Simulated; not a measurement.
# C3AlN3O3: one molecule under many settings, part 2 of 2

Gaussian basis; the settings change from run to run. The steps go on from the part before.

## Step 9: B97/6-31++G**

Set apart from the defaults: atoms shaken by 0.03 Å, finite nuclei, the search for lower states set to full.

The input, in.yaml:

```yaml
crystal:
  periodic: [false, false, false]
  atoms:
    - {symbol: O, position_ang: [-0.525530, -1.648312, 3.655788]}
    - {symbol: C, position_ang: [-0.406126, -1.161888, 2.594863]}
    - {symbol: N, position_ang: [-0.202604, -0.689700, 1.576538]}
    - {symbol: Al, position_ang: [0.022716, -0.012014, 0.004262]}
    - {symbol: N, position_ang: [0.124056, 1.691198, -0.228282]}
    - {symbol: C, position_ang: [0.168146, 2.941063, -0.344596]}
    - {symbol: O, position_ang: [0.205811, 4.099927, -0.410278]}
    - {symbol: N, position_ang: [0.200576, -1.026675, -1.380166]}
    - {symbol: C, position_ang: [0.290599, -1.712642, -2.334695]}
    - {symbol: O, position_ang: [0.404215, -2.429827, -3.241194]}
basis:
  gaussian: {orbitals: "6-31++G**", nuclear_model: gaussian}
hamiltonian: {xc: {name: B97}}
scf: {lower_state_search: full}
output: {forces: true}
```

Started as:

```
$ dft run in.yaml --threads 2 --pin off --events-out ev --progress --plain --max-ram 32768MiB --backend cpu
```

Log, shortened:

```text
Functional definition: B97
  name "B97"
  cite "Becke, J. Chem. Phys. 107, 8554 (1997) doi:10.1063/1.475007"
[...]
      + integral(e_c_pw_opposite_spin*poly(b97_u_opposite, cos0, cos1, cos2))
1710 factors; integrals over basis functions are off by at most 1.2e-3 eV
[...]
mean field -20317.14799672 eV, -746.6414174220 hartree, gradient 1.7e-5 eV, S^2 0.000000; 0 other end points of the search recorded, 0 dependent functions left out
[...]
reference -20317.14805747 eV, -746.6414196545 hartree; 38, 38 occupied and 156, 156 virtual orbitals, 1710 factors
Total energy: -20317.14805747 eV, -746.6414196545 hartree
Atom 0 at    -0.525530    -1.648312     3.655788 Å, force    -0.431110    -0.388183     0.824462 eV/Å
Atom 1 at    -0.406126    -1.161888     2.594863 Å, force    -0.628680    -2.918079     6.384395 eV/Å
Atom 2 at    -0.202604    -0.689700     1.576538 Å, force     0.871217     2.828161    -6.167480 eV/Å
Atom 3 at     0.022716    -0.012014     0.004262 Å, force     0.095273     0.156276    -0.177072 eV/Å
Atom 4 at     0.124056     1.691198    -0.228282 Å, force     0.168161     4.960344    -0.520252 eV/Å
Atom 5 at     0.168146     2.941063    -0.344596 Å, force    -0.210161    -5.064342     0.735879 eV/Å
Atom 6 at     0.205811     4.099927    -0.410278 Å, force     0.062537     1.201725    -0.238985 eV/Å
Atom 7 at     0.200576    -1.026675    -1.380166 Å, force    -0.263426     1.188081     1.560087 eV/Å
Atom 8 at     0.290599    -1.712642    -2.334695 Å, force     0.237720    -0.973096    -0.814463 eV/Å
Atom 9 at     0.404215    -2.429827    -3.241194 Å, force     0.098469    -0.990887    -1.586571 eV/Å
Dipole moment:    -0.026710     0.154126    -0.077611 e Å
```

Run time: 14 s. Hardware: 2 threads of AMD EPYC 7R13, shared host; peak memory 0.69 GiB.

Largest force 7.048 eV/Å, dipole 0.84 D.

## Step 10: SVWN5/STO-3G

Options: density fitting with def2-universal-jkfit, finite nuclei.

The input, in.yaml:

```yaml
crystal:
  periodic: [false, false, false]
  atoms:
    - {symbol: O, position_ang: [-0.548443, -1.649439, 3.712606]}
    - {symbol: C, position_ang: [-0.391201, -1.179844, 2.660663]}
    - {symbol: N, position_ang: [-0.229522, -0.696233, 1.578724]}
    - {symbol: Al, position_ang: [0.007921, -0.000755, -0.002631]}
    - {symbol: N, position_ang: [0.078151, 1.731260, -0.191757]}
    - {symbol: C, position_ang: [0.126467, 2.919942, -0.315519]}
    - {symbol: O, position_ang: [0.173437, 4.075379, -0.436287]}
    - {symbol: N, position_ang: [0.175267, -1.037251, -1.394880]}
    - {symbol: C, position_ang: [0.289819, -1.757475, -2.342916]}
    - {symbol: O, position_ang: [0.401203, -2.456883, -3.265005]}
basis:
  gaussian: {orbitals: STO-3G, fitting: {mean_field: def2-universal-jkfit}, nuclear_model: gaussian}
hamiltonian: {xc: {name: SVWN5}}
output: {forces: true}
```

Launched as before.

Log, shortened:

```text
Functional definition: SVWN5
  name "SVWN5"
  cite "Dirac, Proc. Camb. Phil. Soc. 26, 376 (1930) doi:10.1017/S0305004100016108"
  cite "Slater, Phys. Rev. 81, 385 (1951) doi:10.1103/PhysRev.81.385"
  cite "Vosko, Wilk & Nusair, Can. J. Phys. 58, 1200 (1980) doi:10.1139/p80-159"
[...]
815 factors; integrals over basis functions are off by at most 7.0e-3 eV
[...]
mean field -19922.67505186 eV, -732.1448040816 hartree, gradient 7.6e-5 eV, S^2 0.000000; 0 other end points of the search recorded, 0 dependent functions left out
[...]
reference -19922.67506834 eV, -732.1448046874 hartree; 38, 38 occupied and 16, 16 virtual orbitals, 815 factors
Total energy: -19922.67506834 eV, -732.1448046874 hartree
Atom 0 at    -0.548443    -1.649439     3.712606 Å, force    -1.052620    -3.141734     7.041397 eV/Å
Atom 1 at    -0.391201    -1.179844     2.660663 Å, force     0.460056     1.368945    -3.076982 eV/Å
Atom 2 at    -0.229522    -0.696233     1.578724 Å, force     0.721757     2.151317    -4.825642 eV/Å
Atom 3 at     0.007921    -0.000755    -0.002631 Å, force     0.000560     0.001341    -0.000769 eV/Å
Atom 4 at     0.078151     1.731260    -0.191757 Å, force    -0.215239    -5.299156     0.556157 eV/Å
Atom 5 at     0.126467     2.919942    -0.315519 Å, force    -0.137618    -3.378736     0.356696 eV/Å
Atom 6 at     0.173437     4.075379    -0.436287 Å, force     0.314427     7.733497    -0.809593 eV/Å
Atom 7 at     0.175267    -1.037251    -1.394880 Å, force    -0.510806     3.204304     4.231723 eV/Å
Atom 8 at     0.289819    -1.757475    -2.342916 Å, force    -0.326176     2.039625     2.700359 eV/Å
Atom 9 at     0.401203    -2.456883    -3.265005 Å, force     0.745660    -4.679402    -6.173346 eV/Å
Dipole moment:    -0.000163     0.000562    -0.000388 e Å
```

It took 0.76 s on 2 threads of AMD EPYC 7R13, shared host.

Largest force 7.782 eV/Å, dipole 0.00 D.

## Step 11: The runs in one table

| level | charge | multiplicity | geometry | functions | energy (eV) | time |
| --- | --- | --- | --- | --- | --- | --- |
| wB97M-V/aug-pcseg-2 | 0 | 1 | relaxed | 464 | -20325.252 | 28 s |
| BHLYP/6-31++G** | 1 | 2 | shaken | 194 | -20294.922 | 86 s |
| PBE-QIDH/aug-cc-pVTZ | 0 | 1 | shaken | 464 | -20290.211 | 20 s |
| LC-wPBE/def2-SVP | 0 | 1 | relaxed | 144 | -20299.341 | 4.2 s |
| B3LYP5/cc-pVDZ | 0 | 1 | relaxed | 144 | -20316.332 | 22 s |
| r2SCAN0/STO-3G | 0 | 1 | relaxed | 54 | -20051.830 | 2.4 s |
| RPBE/aug-cc-pVDZ | 0 | 1 | scaled, point charge | 234 | -20326.424 | 46 s |
| B97/6-31++G** | 0 | 1 | shaken | 194 | -20317.148 | 14 s |
| SVWN5/STO-3G | 0 | 1 | relaxed | 54 | -19922.675 | 0.76 s |

## Step 12: Summary of results

The summary covers parts 1 to 2.

| quantity | value |
| --- | --- |
| runs | 9 |
| quickest | SVWN5/STO-3G, 0.76 s |
| slowest | BHLYP/6-31++G**, 86 s |
| spread of total energies, same state and geometry | 402.6 eV |
| dipole, same state and geometry | 0.00 to 0.01 D |

In words: Run time spans a factor of 113, from SVWN5/STO-3G to BHLYP/6-31++G**. The jobs differ in tasks and options as well as level. The totals spread over 403 eV; they can't be compared across methods or bases. At the PBE0-D4/def2-TZVP geometry and in the same state, runs without warnings or point charges leave forces up to 7.78 eV/Å (SVWN5/STO-3G).
